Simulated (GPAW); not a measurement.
Crystal: Cu3O2.

```
Cu O
1.0
    -2.02298    2.02298    3.67362
     2.02298   -2.02298    3.67362
     2.02298    2.02298   -3.67362
Cu O
3 2
Direct
  0.00000 0.00000 0.00000
  0.75000 0.25000 0.50000
  0.25000 0.75000 0.50000
  0.50000 0.00000 0.50000
  0.00000 0.50000 0.50000
```

The cell comes from a database or a generator and needn't be the stable form of this composition.

Base run:

- Program: GPAW 26.7.0
- Functional: LDA
- Potentials or basis: the program's PAW data sets (release 1.2.1) made for this functional
- Cutoff: 600 eV
- Basis: pw
- k mesh: 8 × 8 × 8
- Occupations: fermi-dirac, width 0.05 eV
- Spin: no spin polarisation

Its results: pressure -13.1 GPa.

Problem. The run is repeated on the same cell with these changes: cutoff from 600 eV to 800 eV; k mesh from 8 × 8 × 8 to 6 × 6 × 6. What comes out?

Solution. Pressure -10.4 GPa.

Caveats: some runs use coarse meshes; with this Cu data set, volumes or pressures lay over 1.5 % or 2 GPa off other programs in two to four cells of ten; an odd number of electrons without spin polarisation forces a metal; a magnetic or distorted state may lie lower; the run has no spin polarisation; the cutoff is short for stress and forces, so pressures can be off by a GPa or more (some runs).

Not every run made on this cell is shown here.

Wall-clock times with 5 atoms in the input: LDA single point, 2.3 min on one thread of Arm Neoverse V1; LDA band structure, 7.1 min on one thread of Intel Xeon at 2.5 GHz (Skylake/Cascade Lake). Each time covers all that its run computed. The hosts were shared, so the times are rough.
